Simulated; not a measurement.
# TiCo2: tests of the settings

Aim, for TiCo2: test the length of the Broyden history.

Method: DFT r2SCAN, scalar-relativistic, plane waves, PAW.

3 further runs of the same task are left out: 1 for a broken database entry, 1 that didn't finish, 1 set aside as unsound or not needed. Runs told in other sessions of the task aren't counted.

## Step 1: The structure to begin with

Symmetry: Fd-3m, No. 227, cubic system. Conventional cell: a = 6.704 Å, b = 6.704 Å, c = 6.704 Å, α = 90.00°, β = 90.00°, γ = 90.00°. Around Ti (site symmetry -43m) lie 12 Co at 2.78 Å and 4 Ti at 2.90 Å. Around Co (site symmetry -3m) lie 6 Co at 2.37 Å and 6 Ti at 2.78 Å.

As a file:

```
CELL_PARAMETERS angstrom
0.00000 3.35200 3.35200
3.35200 0.00000 3.35200
3.35200 3.35200 0.00000
ATOMIC_POSITIONS crystal
Ti 0.50000 0.50000 0.50000
Ti 0.75000 0.75000 0.75000
Co 0.12500 0.12500 0.12500
Co 0.62500 0.12500 0.12500
Co 0.12500 0.12500 0.62500
Co 0.12500 0.62500 0.12500
```

Source of the structure: the Crystallography Open Database. It is taken as it stands there.

## Step 2: The base input

Input file input.yaml:

```yaml
crystal:
  lattice:
    - [0.0, 3.352, 3.352]
    - [3.352, 0.0, 3.352]
    - [3.352, 3.352, 0.0]
  atoms:
    - { symbol: Ti, position: [0.5, 0.5, 0.5], spin: -0.75 }
    - { symbol: Ti, position: [0.75, 0.75, 0.75], spin: -0.75 }
    - { symbol: Co, position: [0.125, 0.125, 0.125], spin: 1.7 }
    - { symbol: Co, position: [0.625, 0.125, 0.125], spin: 1.7 }
    - { symbol: Co, position: [0.125, 0.125, 0.625], spin: 1.7 }
    - { symbol: Co, position: [0.125, 0.625, 0.125], spin: 1.7 }
basis:
  ecutwfc: 500
kpoints:
  mp_grid: { grid: [10, 10, 10] }
hamiltonian:
  xc: r2scan
scf:
  occupations: { method: gaussian, width: 0.1 }
output:
  forces: true
  stress: true
  eigenvalues: true
  populations: true
  write_density: true
  write_potential: true
  elf: true
  volumetric_format: npy
magnetization:
  spin_polarized: true
```

It was run beforehand and gave: -4256.0563 eV/atom at zero smearing, pressure -1.32 GPa, largest force 0.000 eV/Å, no gap on the mesh, site moments Ti -0.67 (×2), Co +1.55 (×4) μB, in 23 SCF cycles and 2.2 min.

## Step 3: Length of the Broyden history: 1

Input file input.yaml:

```yaml
crystal:
  lattice:
    - [0.0, 3.352, 3.352]
    - [3.352, 0.0, 3.352]
    - [3.352, 3.352, 0.0]
  atoms:
    - { symbol: Ti, position: [0.5, 0.5, 0.5], spin: -0.73 }
    - { symbol: Ti, position: [0.75, 0.75, 0.75], spin: -0.73 }
    - { symbol: Co, position: [0.125, 0.125, 0.125], spin: 1.71 }
    - { symbol: Co, position: [0.625, 0.125, 0.125], spin: 1.71 }
    - { symbol: Co, position: [0.125, 0.125, 0.625], spin: 1.71 }
    - { symbol: Co, position: [0.125, 0.625, 0.125], spin: 1.71 }
basis:
  ecutwfc: 500
kpoints:
  mp_grid: { grid: [10, 10, 10] }
hamiltonian:
  xc: r2scan
scf:
  occupations: { method: gaussian, width: 0.1 }
  mixing: { ndim: 1, algorithm: broyden }
  max_iter: 120
  lower_state_search: "off"
  initial_density: { chi_scale: 0, normalization: atom }
output:
  forces: true
  stress: true
  eigenvalues: true
  populations: true
magnetization:
  spin_polarized: true
```

Command:

```console
> dft run input.yaml --threads 1 --pin off --max-ram 2560MiB --backend cpu --events-out ev --progress --plain --runs-dir out
```

The log of the run:

```text
Warning: RAYON_NUM_THREADS=1 ignored (pool sized by the plan → 1); use --threads N
Engine: dft, x86_64-unknown-linux-gnu
Pseudopotentials: kind: paw
Pseudopotential: Ti, paw, valence charge 12, recommended cutoff 500 eV (meta_gga), Ti.paw
Pseudopotential: Co, paw, valence charge 17, recommended cutoff 500 eV (meta_gga), Co.paw
Functional definition: r2SCAN
  parameter k0 = 0.174
  parameter k1 = 0.065
  parameter a1 = 4.9479
  exchange = r2scan_x(k0 = k0, k1 = k1, a1 = a1)
  correlation = r2scan_c
Crystal: 6 atoms, lattice volume = 75.326 Å³
Basis set: ecut = 500 eV, 1917 PW (Γ), exchange–correlation on 144×144×144 points (64 copies of the dense FFT grid, shifted against one another)
Bands: 61, of which v1, the nominal top of the filled ones, is band 46 counted from 1 (45 counted from 0)
Symmetry: 48 space group operations
Space group: Fd-3m (ITA 227), of the structure as read, at distance tolerance 4.2e-5 Å
Magnetic group: BNS 227.128 (UNI 1630), of the structure as read, at distance tolerance 4.2e-5 Å
k-points: 47 of 1000
Non-local potential: Ti, projectors of the file, l = 0: 3, l = 1: 2, l = 2: 3, l = 3: 1
Non-local potential: Co, projectors of the file, l = 0: 3, l = 1: 2, l = 2: 3, l = 3: 1
PAW form: soft (Blöchl's): semilocal exchange-correlation on the pseudo side does not see the compensation charge
PAW frozen core: Ti, regenerated for the run's functional (the file was generated under x = pbe(κ = 0.804, μ = 0.2195149727645171), c = pbe(β = 0.06672455060314922))
PAW frozen core: Co, regenerated for the run's functional (the file was generated under x = pbe(κ = 0.804, μ = 0.2195149727645171), c = pbe(β = 0.06672455060314922))
PAW one-centre angular grid: Ti, 590 points (default); XC on 160 Gauss nodes
PAW one-centre angular grid: Co, 590 points (default); XC on 160 Gauss nodes
Initial density: superposition of atomic densities (neutral atoms: chi_scale 0, normalization atom)
Starting moments: Σ|m| = 8.3 μB on 6 of 6 sites
Initial wavefunctions: pseudopotential atomic-orbital guess
Functional: x = r2scan, c = r2scan; τ floored in thin density (d = 2e-4 eV/Å³)
SCF iter   1: F=-25504.224457 eV  HF=-25539.401296 eV  |F-HF|=3.52e1  |Δ(HF+E_count)|=         —  Δρ=1.46e-1 (↑4.22e-2 ↓1.46e-1)  dr2=3.96e1  dr2_τ=4.32e-1  dr2_m=2.65e0  M=2.881 μB ∫|m|=4.669 μB  β_m=0.30  ethr=3.10e-3  ⟨swp⟩=4.8  Hψ=17207  notcnv=0  defer=37
preconditioner: auto → Kerker (q_TF=auto, 2.821 Å⁻¹)  [metal: Δε(μ)=0.002 eV  Ē_g=6.650 eV  σ=0.100 eV  W_gap=0.01  n_scr=26 (ndim 1)  ℏωp=28.4 eV  f_vac=0.000  D(μ)=7.31/eV (n_scr^D=88)]
spin=Collinear: Kerker preconditioning applied to the charge; magnetization (m = ρ↑ − ρ↓) channel mixes plain (no charge-response kernel on spin).
SCF iter   2: F=-25531.714300 eV  HF=-25536.582365 eV  |F-HF|=4.87e0  |Δ(HF+E_count)|=    2.82e0  Δρ=7.34e-2 (↑5.82e-2 ↓7.34e-2)  dr2=6.60e0  dr2_τ=9.65e-2  dr2_m=1.46e-1  M=4.073 μB ∫|m|=6.819 μB  β_m=1.00  ethr=3.10e-3  ⟨swp⟩=3.0  Hψ=10807  notcnv=0  defer=727  κ⁻¹=1.0e0(r=1)
SCF iter   3: F=-25532.965920 eV  HF=-25536.441309 eV  |F-HF|=3.48e0  |Δ(HF+E_count)|=   1.41e-1  Δρ=3.06e-2 (↑1.95e-2 ↓3.06e-2)  dr2=4.24e0  dr2_τ=5.96e-2  dr2_m=7.28e-2  M=3.475 μB ∫|m|=6.513 μB  β_m=0.30  ethr=3.10e-3  ⟨swp⟩=2.4  Hψ=8689  notcnv=0  defer=679  κ⁻¹=1.0e0(r=1)
SCF iter   4: F=-25535.371941 eV  HF=-25536.200745 eV  |F-HF|=8.29e-1  |Δ(HF+E_count)|=   2.41e-1  Δρ=1.59e-2 (↑1.40e-2 ↓1.59e-2)  dr2=1.33e0  dr2_τ=5.24e-3  dr2_m=4.98e-3  M=3.616 μB ∫|m|=6.851 μB  β_m=0.30  ethr=3.10e-3  ⟨swp⟩=2.1  Hψ=7375  notcnv=0  defer=649  κ⁻¹=1.0e0(r=1)
SCF iter   5: F=-25535.935918 eV  HF=-25536.153385 eV  |F-HF|=2.17e-1  |Δ(HF+E_count)|=   4.74e-2  Δρ=1.04e-2 (↑1.04e-2 ↓8.78e-3)  dr2=4.30e-1  dr2_τ=3.24e-3  dr2_m=2.15e-2  M=3.623 μB ∫|m|=7.084 μB  β_m=1.00  ethr=1.45e-3  ⟨swp⟩=2.7  Hψ=7405  notcnv=0  defer=650  κ⁻¹=1.0e0(r=1)
SCF iter   6: F=-25536.055005 eV  HF=-25536.204425 eV  |F-HF|=1.49e-1  |Δ(HF+E_count)|=   5.10e-2  Δρ=2.16e-2 (↑5.49e-3 ↓2.16e-2)  dr2=2.92e-1  dr2_τ=6.48e-3  dr2_m=9.60e-2  M=3.742 μB ∫|m|=7.679 μB  β_m=1.00  ethr=4.67e-4  ⟨swp⟩=2.4  Hψ=8032  notcnv=0  defer=625  κ⁻¹=1.0e0(r=1)
SCF iter   7: F=-25536.266789 eV  HF=-25536.208146 eV  |F-HF|=5.86e-2  |Δ(HF+E_count)|=   3.72e-3  Δρ=5.78e-3 (↑4.31e-3 ↓5.78e-3)  dr2=5.11e-2  dr2_τ=1.34e-3  dr2_m=1.54e-3  M=3.704 μB ∫|m|=7.770 μB  β_m=1.00  ethr=3.17e-4  ⟨swp⟩=2.0  Hψ=7133  notcnv=0  defer=625  κ⁻¹=1.0e0(r=1)
SCF iter   8: F=-25536.281917 eV  HF=-25536.239263 eV  |F-HF|=4.27e-2  |Δ(HF+E_count)|=   3.11e-2  Δρ=5.26e-3 (↑3.62e-3 ↓5.26e-3)  dr2=3.06e-2  dr2_τ=4.71e-4  dr2_m=4.27e-3  M=3.732 μB ∫|m|=7.884 μB  β_m=1.00  ethr=5.55e-5  ⟨swp⟩=2.0  Hψ=7059  notcnv=0  defer=606  κ⁻¹=1.0e0(r=1)
SCF iter   9: F=-25536.295846 eV  HF=-25536.264389 eV  |F-HF|=3.15e-2  |Δ(HF+E_count)|=   2.51e-2  Δρ=3.32e-3 (↑3.32e-3 ↓2.20e-3)  dr2=6.11e-3  dr2_τ=1.28e-4  dr2_m=4.08e-3  M=3.777 μB ∫|m|=7.981 μB  β_m=1.00  ethr=3.32e-5  ⟨swp⟩=2.0  Hψ=9049  notcnv=0  defer=608  κ⁻¹=1.0e0(r=1)
SCF iter  10: F=-25536.305205 eV  HF=-25536.280562 eV  |F-HF|=2.46e-2  |Δ(HF+E_count)|=   1.62e-2  Δρ=4.37e-3 (↑1.97e-3 ↓4.37e-3)  dr2=5.32e-3  dr2_τ=1.27e-4  dr2_m=6.26e-3  M=3.842 μB ∫|m|=8.103 μB  β_m=1.00  ethr=6.64e-6  ⟨swp⟩=1.8  Hψ=6991  notcnv=0  defer=592  κ⁻¹=1.0e0(r=1)
[... 3 lines left out ...]
spin-set hold released at iteration 12 (site moments contracting): the magnetisation degrees of freedom join the quasi-Newton model from the next iteration; the mixer history was flushed
[... 32 lines left out ...]
SCF iter  45: F=-25536.348230 eV  HF=-25536.348229 eV  |F-HF|=1.34e-6  |Δ(HF+E_count)|=   4.85e-7  Δρ=2.81e-5 (↑1.75e-5 ↓2.81e-5)  dr2=3.85e-7  dr2_τ=5.85e-9  dr2_m=6.82e-8  M=4.138 μB ∫|m|=8.348 μB  β_m=1.20  ethr=3.68e-10  ⟨swp⟩=1.4  Hψ=5552  notcnv=0  defer=500  κ⁻¹=1.0e0(r=1)
SCF iter  46: F=-25536.348230 eV  HF=-25536.348229 eV  |F-HF|=1.47e-6  |Δ(HF+E_count)|=   6.41e-8  Δρ=2.56e-5 (↑1.79e-5 ↓2.56e-5)  dr2=2.65e-7  dr2_τ=5.43e-9  dr2_m=3.10e-8  M=4.138 μB ∫|m|=8.348 μB  β_m=1.20  ethr=3.68e-10  ⟨swp⟩=1.0  Hψ=5210  notcnv=0  defer=500  κ⁻¹=1.0e0(r=1)
SCF iter  47: F=-25536.348231 eV  HF=-25536.348230 eV  |F-HF|=1.10e-6  |Δ(HF+E_count)|=   7.38e-7  Δρ=2.56e-5 (↑1.60e-5 ↓2.56e-5)  dr2=3.10e-7  dr2_τ=4.90e-9  dr2_m=4.96e-8  M=4.138 μB ∫|m|=8.348 μB  β_m=1.20  ethr=2.88e-10  ⟨swp⟩=2.0  Hψ=6437  notcnv=0  defer=500  κ⁻¹=1.0e0(r=1)
SCF iter  48: F=-25536.348231 eV  HF=-25536.348229 eV  |F-HF|=1.21e-6  |Δ(HF+E_count)|=   1.78e-7  Δρ=2.50e-5 (↑1.63e-5 ↓2.50e-5)  dr2=2.81e-7  dr2_τ=4.81e-9  dr2_m=4.43e-8  M=4.138 μB ∫|m|=8.348 μB  β_m=1.20  ethr=2.88e-10  ⟨swp⟩=1.1  Hψ=5234  notcnv=0  defer=500  κ⁻¹=1.0e0(r=1)
SCF iter  49: F=-25536.348231 eV  HF=-25536.348230 eV  |F-HF|=1.14e-6  |Δ(HF+E_count)|=   8.43e-8  Δρ=2.53e-5 (↑1.59e-5 ↓2.53e-5)  dr2=3.23e-7  dr2_τ=4.60e-9  dr2_m=6.70e-8  M=4.138 μB ∫|m|=8.348 μB  β_m=1.20  ethr=2.88e-10  ⟨swp⟩=1.7  Hψ=6068  notcnv=0  defer=500  κ⁻¹=1.0e0(r=1)
SCF iter  50: F=-25536.348231 eV  HF=-25536.348230 eV  |F-HF|=1.12e-6  |Δ(HF+E_count)|=   2.86e-7  Δρ=2.33e-5 (↑1.61e-5 ↓2.33e-5)  dr2=2.15e-7  dr2_τ=4.58e-9  dr2_m=1.77e-8  M=4.138 μB ∫|m|=8.347 μB  β_m=1.20  ethr=2.88e-10  ⟨swp⟩=2.2  Hψ=7864  notcnv=0  defer=500  κ⁻¹=1.0e0(r=1)
SCF iter  51: F=-25536.348231 eV  HF=-25536.348230 eV  |F-HF|=9.16e-7  |Δ(HF+E_count)|=   6.02e-7  Δρ=2.10e-5 (↑1.47e-5 ↓2.10e-5)  dr2=1.69e-7  dr2_τ=3.83e-9  dr2_m=9.40e-9  M=4.137 μB ∫|m|=8.346 μB  β_m=1.20  ethr=2.33e-10  ⟨swp⟩=2.0  Hψ=7299  notcnv=0  defer=494  κ⁻¹=1.0e0(r=1)
SCF iter  52: F=-25536.348232 eV  HF=-25536.348232 eV  |F-HF|=4.57e-7  |Δ(HF+E_count)|=   1.35e-6  Δρ=1.34e-5 (↑1.05e-5 ↓1.34e-5)  dr2=7.66e-8  dr2_τ=1.76e-9  dr2_m=7.61e-9  M=4.137 μB ∫|m|=8.344 μB  β_m=1.20  ethr=1.09e-10  ⟨swp⟩=9.1  Hψ=25901  notcnv=0  κ⁻¹=1.0e0(r=1)
SCF iter  53: F=-25536.348232 eV  HF=-25536.348232 eV  |F-HF|=3.24e-7  |Δ(HF+E_count)|=   2.66e-7  Δρ=1.11e-5 (↑8.97e-6 ↓1.11e-5)  dr2=5.24e-8  dr2_τ=1.23e-9  dr2_m=4.21e-9  M=4.137 μB ∫|m|=8.344 μB  β_m=1.20  ethr=8.33e-11  ⟨swp⟩=3.1  Hψ=14507  notcnv=0  κ⁻¹=1.0e0(r=1)
SCF iter  54: F=-25536.348233 eV  HF=-25536.348233 eV  |F-HF|=3.12e-8  |Δ(HF+E_count)|=   5.30e-7  Δρ=5.88e-6 (↑3.30e-6 ↓5.88e-6)  dr2=2.54e-8  dr2_τ=2.70e-10  dr2_m=4.53e-9  M=4.137 μB ∫|m|=8.344 μB  ethr=5.70e-11  ⟨swp⟩=4.5  Hψ=18058  notcnv=0
SCF 1 converged in 54 iterations: F = -25536.348233 eV  dr2 = 2.54e-8
this state was not tested for a lower state beside it, because the mixer in use, unlike msr1, does not test its closes by its own steps (another_mixer; see scf.mixing.algorithm and scf.lower_state_search)
SCF converged after 54 iterations
Magnetization: 4.1375 μB (48.0687 up, 43.9313 down)
Absolute magnetization: 8.3456 μB (∫|ρ↑−ρ↓|, with the PAW one-centre terms)
Spin contamination: 1.2116 ħ² per cell (⟨S²⟩ above its minimum at these occupations)
Per-site moments (μB) at R_I (Å): [(-0.6651178586748763, 1.1464742744061027), (-0.6651178586748767, 1.1464742744061027), (1.5542475967576515, 0.9777165463466391), (1.5542475967576512, 0.9777165463466391), (1.554247596757653, 0.9777165463466391), (1.5542475967576537, 0.9777165463466391)]
Free energy (F): -25536.348233 eV
Harris-Foulkes:  -25536.348233 eV  (|F-HF|=3.12e-8)
Internal energy: -25536.327726 eV  (E = F + TS)
E sigma→0 (E₀):  -25536.337979 eV
Entropy (-TS):   -0.020507 eV (-3.418 meV/atom)
Fermi energy:    17.249724 eV
--- Per-component energies (eV) ---
  E_band       = -1452.062095
  E_kinetic    = 2367.433738
  E_local      = -14358.447276  (includes V_loc(G=0)·N_el)
  E_nonlocal   = 1827.343154
  E_hartree    = 6102.997657
  E_xc         = -820.306991
  E_vxc        = -1191.423676  (∫ρ·V_xc dr)
  E_paw        = -8202.772525  (= ΣΔE_a)
  E_vpaw       = -2380.721817  (= ΣTr[D̂ρ^β])
  E_aug_tail   = 0.000334  (compensation charges beyond the density's cutoff)
  E_vtau       = 77.745491  (kinetic-family band-sum trace: ∫τ·v_τ [+ j·A + Jᵃ·Aᵃ] dr)
  E_ewald      = -12450.888079
  E_core_change = -1.687739  (= ΣΔE_core)
  E_smearing   = -0.020507  (= −TS)
  E_closure    = -0.000000  (closes the sum)
  Σ components = -25536.348233   (vs F -25536.348233, Δ=0.00e0)
--- Forces (eV/Å), atoms counted from 1 ---
  atom   1  Ti    -0.00000000     0.00000000     0.00000000
  atom   2  Ti    -0.00000000     0.00000000     0.00000000
  atom   3  Co    -0.00000000     0.00000000    -0.00000000
  atom   4  Co     0.00000000     0.00000000     0.00000000
  atom   5  Co     0.00000000    -0.00000000     0.00000000
  atom   6  Co     0.00000000    -0.00000000    -0.00000000
  max |Σ_I F_I| component: 2.60e-18 eV/Å
--- Stress (GPa, compression-positive) ---
       -1.324129      -0.000000      -0.000000
        0.000000      -1.324129       0.000000
       -0.000000      -0.000000      -1.324129
  P = ⅓ Tr σ = -1.3241 GPa (-13.241 kbar)
--- Band table (eV; the first three rows and the last of 94) ---
  k-point 0 ↑: bands = ["-83.0244", "-82.9606", "-82.9606", "-82.9606", "-45.0330", "-44.8950", "-44.8950", "-44.8950", "-44.8532", "-44.8532", "-44.7032", "-44.7032", "-44.7032", "-44.5932", "-44.5932", "-44.5932", "-42.0171", "-41.9356", "-17.2485", "-17.2485", "-17.2485", "-17.0673", "-17.0673", "-17.0673", "8.5293", "11.4423", "12.0534", "12.0534", "12.0534", "12.8619", "12.8619", "12.8619", "13.1379", "13.1379", "14.7822", "14.7822", "14.8041", "14.8041", "14.8041", "15.1535", "15.1535", "15.1535", "15.9358", "15.9358", "16.4446", "16.4446", "16.4446", "16.5344", "16.5344", "16.5344", "18.1396", "18.1396", "18.1396", "18.2532", "19.9088", "19.9088", "22.9872", "22.9872", "22.9872", "25.0213", "25.0213"]
  k-point 1 ↑: bands = ["-83.0233", "-82.9618", "-82.9606", "-82.9606", "-45.0261", "-44.8930", "-44.8920", "-44.8920", "-44.8516", "-44.8516", "-44.7065", "-44.7065", "-44.7032", "-44.6024", "-44.5944", "-44.5944", "-42.0155", "-41.9371", "-17.2505", "-17.2505", "-17.2480", "-17.0684", "-17.0653", "-17.0653", "8.6445", "11.4912", "12.0627", "12.0876", "12.0876", "12.8320", "12.8901", "12.8901", "13.1610", "13.1610", "14.6895", "14.6895", "14.7849", "14.7849", "14.8002", "15.0386", "15.0897", "15.0897", "15.8728", "15.8728", "16.3279", "16.3279", "16.4039", "16.4445", "16.8725", "16.8725", "17.4618", "18.1063", "18.1063", "18.8930", "19.8907", "19.8907", "22.3693", "22.8837", "22.8837", "25.0904", "25.0904"]
  k-point 2 ↑: bands = ["-83.0200", "-82.9651", "-82.9606", "-82.9606", "-45.0079", "-44.8858", "-44.8850", "-44.8850", "-44.8456", "-44.8456", "-44.7166", "-44.7166", "-44.7032", "-44.6288", "-44.5976", "-44.5976", "-42.0108", "-41.9413", "-17.2556", "-17.2556", "-17.2474", "-17.0707", "-17.0601", "-17.0601", "8.9804", "11.6146", "12.0968", "12.1839", "12.1839", "12.7503", "12.9636", "12.9636", "13.2406", "13.2406", "14.4358", "14.4358", "14.7253", "14.7445", "14.7445", "14.7899", "14.9516", "14.9516", "15.6003", "15.6003", "15.8071", "16.4443", "16.6294", "16.6294", "17.0758", "17.2083", "17.2083", "18.0218", "18.0218", "19.4680", "19.8552", "19.8552", "21.3766", "22.5474", "22.5474", "24.8223", "24.8223"]
  k-point 46 ↓: bands = ["-80.5233", "-80.5233", "-80.4882", "-80.4882", "-42.7388", "-42.7388", "-42.4879", "-42.4879", "-42.3939", "-42.3939", "-42.3427", "-42.3427", "-42.3382", "-42.3382", "-42.2755", "-42.2755", "-42.2049", "-42.2049", "-18.0609", "-18.0609", "-17.9231", "-17.9231", "-17.7846", "-17.7846", "11.5441", "11.5441", "12.7269", "12.7269", "14.0587", "14.0587", "14.2559", "14.2559", "14.8179", "14.8179", "15.0833", "15.0833", "15.2470", "15.2470", "15.6265", "15.6265", "15.8245", "15.8245", "16.7030", "16.7030", "17.7809", "17.7809", "17.8456", "17.8456", "18.1074", "18.1074", "18.5079", "18.5079", "19.2373", "19.2373", "19.3096", "19.3096", "19.5460", "19.5460", "22.9902", "22.9902", "26.2648"]
--- Löwdin populations: 6 sites ---
  site symbol       q [e]    m [muB]
     0     Ti     11.8268    -0.8272
     1     Ti     11.8268    -0.8272
     2     Co     16.7684     1.5361
     3     Co     16.7684     1.5361
     4     Co     16.7684     1.5361
     5     Co     16.7684     1.5361
  spilling = 0.013833 (of n_electrons = 92.000000)
```

Wall time 2.9 min (1 thread of Intel Xeon at 2.70GHz, shared host); peak memory 0.83 GiB.

This run gives -4256.0563 eV/atom at zero smearing, pressure -1.32 GPa and no gap on the mesh. Site moments in spheres: Ti -0.67 (×2), Co +1.55 (×4) μB; cell moment 4.14 μB. The log warns that the state wasn't tested for a lower one.

[end of part 1 of 4]
